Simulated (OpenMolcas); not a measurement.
# Gd³⁺ among point charges: CASSCF levels and susceptibility

How does a field of 8 point charges split the states of Gd³⁺, and what χT follows?

Program: OpenMolcas 26.06. Level of theory: state-averaged CASSCF, spin-orbit coupling by RASSI with atomic mean-field integrals. These are calculated values, not measurements, unless marked.

## 1. The system

| Quantity | Value |
| --- | --- |
| Species | Gd³⁺ (gadolinium, Z = 64, 61 electrons) |
| Basis | ANO-RCC-VDZP [7s6p4d2f1g], 68 functions |
| Scalar Hamiltonian | DKH2, point nucleus |
| Inactive shells | 1s 2s 2p 3s 3p 3d 4s 4p 4d 5s 5p |
| Active space | 7 electrons in 7 orbitals (4f) |
| Some configurations of this space | 4f⁷ |
| Orbitals | optimised for the highest spin of each parity, averaged over all roots |

The outer shells:

4f7
```
4f [↑ ][↑ ][↑ ][↑ ][↑ ][↑ ][↑ ]
```

The ion sits among 8 point charges of -2 e arranged as a square antiprism (D4d), 2.74 Å from the ion, with a polar angle of 51.0° against the regular 57.3°.

Each step is its own input file, run in one work folder so that later steps find the files of earlier ones. Labels, J, g values, rates, χT and fits are worked out afterwards by a script from the matrices that RASSI stores.

## 2. One- and two-electron integrals

a.inp

```
&GATEWAY
Coord
1

Gd 0.0 0.0 0.0
Basis=ANO-RCC-VDZP
Group=NoSym
NoMove
AngMom=0.0 0.0 0.0
AMFI
XField
8 Angstrom 0
1.967207 0.814844 1.724449 -2.000000
-0.814844 1.967207 1.724449 -2.000000
-1.967207 -0.814844 1.724449 -2.000000
0.814844 -1.967207 1.724449 -2.000000
1.967207 -0.814844 -1.724449 -2.000000
0.814844 1.967207 -1.724449 -2.000000
-1.967207 0.814844 -1.724449 -2.000000
-0.814844 -1.967207 -1.724449 -2.000000
&SEWARD
```

The run is started by

```
$ OMP_NUM_THREADS=1 MOLCAS_MEM=2252 MOLCAS_PROJECT=a pymolcas a.inp > a.log
```

The log of the run:

```text
Basis set label: GD.ANO-RCC...7S6P4D2F1G.

      Electronic valence basis set:
      ------------------
      Associated Effective Charge  64.000000 au
      Associated Actual Charge     64.000000 au
      Nuclear Model: Point charge

      Shell  nPrim  nBasis  Cartesian Spherical Contaminant
         s      25       7        X
         p      22       6        X
         d      15       4                 X
         f      11       2                 X
         g       4       1                 X
                  Relativistic Douglas-Kroll-Hess integrals:
                    - DKH order of Hamiltonian: 2
                    - DKH order of Properties : 0
                  Atomic mean-field integrals
```

## 3. Reference wave functions, octets, 1 root

a.inp

```
&RASSCF
FileOrb=start.orb
Symmetry=1
Spin=8
nActEl=7 0 0
Inactive=27
Ras2=7
CIRoot=1 1 1
SDav=1
CIMx=300
Iter=120 100
PrWF=0.3
OrbListing=Nothing
MaxOrb=0
>>> COPY $Project.JobIph JOB001
```

start.orb holds the contracted functions of the basis, ordered by shell, or the orbitals of the step before.

The log of the run, shortened:

```text
[...]
      Number of active orbitals                  7
[...]
      Spin quantum number                      3.5
[...]
      Active orbitals                            7
[...]
      Number of CSFs                             1
      Number of root(s) required                 1
[...]
      Convergence after  9 iterations
[...]
      Natural orbitals and occupation numbers for root  1
      sym 1:   1.000000   1.000000   1.000000   1.000000   1.000000   1.000000   1.000000
::    RASSCF root number  1 Total energy: -11269.63540355
```

## 4. CASSCF: sextets, 48 roots

a.inp

```
&RASSCF
FileOrb=start.orb
Symmetry=1
Spin=6
nActEl=7 0 0
Inactive=27
Ras2=7
CIRoot=48 48 1
SDav=48
CIMx=300
Iter=120 100
PrWF=0.3
OrbListing=Nothing
MaxOrb=0
CIOnly
>>> COPY $Project.JobIph JOB002
```

The run is started by

```
$ OMP_NUM_THREADS=1 MOLCAS_MEM=2252 MOLCAS_PROJECT=a pymolcas a.inp > a.log
```

The log of the run, shortened:

```text
[...]
      Number of active orbitals                  7
[...]
      Spin quantum number                      2.5
[...]
      Active orbitals                            7
[...]
      Number of CSFs                            48
      Number of root(s) required                48
[...]
      Natural orbitals and occupation numbers for root  1
      sym 1:   1.000000   1.000000   1.000000   1.000000   1.000000   1.000000   1.000000
      Natural orbitals and occupation numbers for root  2
      sym 1:   1.016570   0.994154   0.989277   0.987755   0.998174   0.996743   1.017328
      Natural orbitals and occupation numbers for root  3
      sym 1:   1.017328   0.994154   0.998174   0.987755   0.989277   0.996743   1.016570
::    RASSCF root number  1 Total energy: -11269.44788099
::    RASSCF root number  2 Total energy: -11269.44766384
::    RASSCF root number  3 Total energy: -11269.44766384
[...]
::    RASSCF root number 27 Total energy: -11269.33312891
::    RASSCF root number 28 Total energy: -11269.33248859
::    RASSCF root number 29 Total energy: -11269.33248796
::    RASSCF root number 30 Total energy: -11269.33245065
```

CIOnly: the orbitals of an earlier block are kept, and only the CI is solved.

## 5. State interaction with spin-orbit coupling

a.inp

```
&RASSI
NrOfJobIphs=2 1 16
1
1 2 3 4 5 6 7 8 9 10 11 12 13 14 15 16
IphNames
JOB001
JOB002
EJob
SpinOrbit
DIPRint=1.0
SOCoupling=1000.0
Subsets=2
Property=9
'ANGMOM' 1 'ANGMOM' 2 'ANGMOM' 3 'MLTPL  1' 1 'MLTPL  1' 2 'MLTPL  1' 3
'AMFI' 1 'AMFI' 2 'AMFI' 3
SOProperty=3
'ANGMOM' 1 'ANGMOM' 2 'ANGMOM' 3
```

The run is started by

```
$ OMP_NUM_THREADS=1 MOLCAS_MEM=2252 MOLCAS_PROJECT=a pymolcas a.inp > a.log
```

The log of the run, shortened:

```text
SPIN-FREE ENERGIES:
  (Shifted by EMIN (a.u.) =     -11269.6354035543)
 SF State       Relative EMIN(au)   Rel lowest level(eV)    D:o, cm**(-1)      L_eff
     1             0.0000000000        0.0000000000              0.0000         0.0
     2             0.1875225626        5.1027488797          41156.4453         1.0
     3             0.1877397122        5.1086578225          41204.1041         1.0
     4             0.1877397122        5.1086578225          41204.1041         1.0
     5             0.2000846658        5.4445811224          43913.5083         6.0
     6             0.2000846658        5.4445811224          43913.5083         6.0
     7             0.2002859271        5.4500577220          43957.6800         6.0
     8             0.2002859271        5.4500577220          43957.6800         6.0
     9             0.2004660616        5.4549594309          43997.2150         6.0
    10             0.2004664904        5.4549710992          43997.3091         6.0
[...]
Eigenvalues of complex Hamiltonian:
   -----------------------------------
  (Shifted by EMIN (a.u.) =     -11269.6354035543)
 SO State       Relative EMIN(au)   Rel lowest level(eV)    D:o, cm**(-1)     J-value
     1            -0.0039439090        0.0000000000              0.0000         1.4
     2            -0.0039439090        0.0000000000              0.0000         1.4
     3            -0.0039279765        0.0004335457              3.4968         2.6
     4            -0.0039279765        0.0004335457              3.4968         2.6
     5            -0.0039173974        0.0007214167              5.8186         3.2
     6            -0.0039173974        0.0007214167              5.8186         3.2
     7            -0.0039121207        0.0008650041              6.9767         3.5
     8            -0.0039121207        0.0008650041              6.9767         3.5
     9             0.1872083716        5.2015185392          41953.0763         1.6
    10             0.1872083716        5.2015185392          41953.0763         1.6
    11             0.1872110471        5.2015913442          41953.6635         1.2
[...]
```

Time for these steps: 59 s (1 thread of Intel Xeon Platinum 8488C (Sapphire Rapids), shared host).

States without spin-orbit coupling:

| state | degeneracy | E (cm-1) |
| --- | --- | --- |
| octet | 1 | 0 |

With spin-orbit coupling:

| E (cm-1) | Degeneracy | 2S+1 | J | abs mJ (%) | g |
| --- | --- | --- | --- | --- | --- |
| 0.0 | 2 | 8 | 3.50 | 7/2 (100) | 0.00 0.00 13.98 |
| 3.5 | 2 | 8 | 3.50 | 5/2 (100) | 0.00 0.00 9.98 |
| 5.8 | 2 | 8 | 3.50 | 3/2 (100) | 0.00 0.00 5.99 |
| 7.0 | 2 | 8 | 3.50 | 1/2 (100) | 2.00 7.99 7.99 |

The table of states holds 1 of 9 computed; the rest, higher up, is left out. Principal g values are given for doublets only; a zero marks a field direction without first-order Zeeman splitting.

Powder χT (cm³ K/mol): 7.25 at 2 K, 7.70 at 5 K, 7.81 at 10 K, 7.84 at 20 K, 7.85 at 50 K, 7.85 at 100 K, 7.85 at 150 K, 7.85 at 200 K, 7.85 at 250 K, 7.85 at 300 K.

Stevens parameters of the J = 7/2 multiplet, 7 cm⁻¹ wide (cm⁻¹): B20 = -1.938e-01, B40 = -6.681e-06.

Orbitals of the lowest block (energies include the constant potential of the surroundings):

| shell | space | energy (hartree) | mean occupation | ⟨r²⟩ (bohr²) |
| --- | --- | --- | --- | --- |
| 1s | inactive | -1851.0927 | 2.000 | 0.000621 |
| 2s | inactive | -308.3690 | 2.000 | 0.0102 |
| 2p | inactive | -274.6008 | 6.000 | 0.00822 |
| 3s | inactive | -68.5207 | 2.000 | 0.0677 |
| 3p | inactive | -57.7751 | 6.000 | 0.0679 |
| 3d | inactive | -43.2808 | 10.000 | 0.0573 |
| 4s | inactive | -12.9135 | 2.000 | 0.346 |
| 4p | inactive | -9.2608 | 6.000 | 0.389 |
| 4d | inactive | -4.0230 | 10.000 | 0.473 |
| 4f | RAS2 |  | 7.000 | 0.847 |
| 5s | inactive | -0.0482 | 2.000 | 2.05 |
| 5p | inactive | 0.9565 | 6.000 | 2.70 |

## 6. Summary of results

```
                 quantity                              value
                   method                             CASSCF
   spin-free ground state  octet, 1-fold in its orbital part
             lowest level      2-fold, g = 0.00, 0.00, 13.98
               next level                           3.5 cm⁻¹
              χT at 300 K                     7.85 cm³ K/mol
effective moment at 300 K                            7.92 μB
```

In words: The spin-free ground state (octet) comes to 100 % from free-ion S terms and keeps the highest spin of the shell. The sextets rest on orbitals optimised for another spin in at least one step, which raises them against the optimised states. Not all states of the active space went into the spin-orbit step. Terms of lower spin are left out of the spin-orbit mixing, so the small splitting that they give the half-filled shell's ground term is missing or unsound. High states of lower spin are left out of the spin-orbit mixing, and CASSCF puts spin-flip levels too high. Point charges carry no covalency, so the field is a model and not that of real ligands.
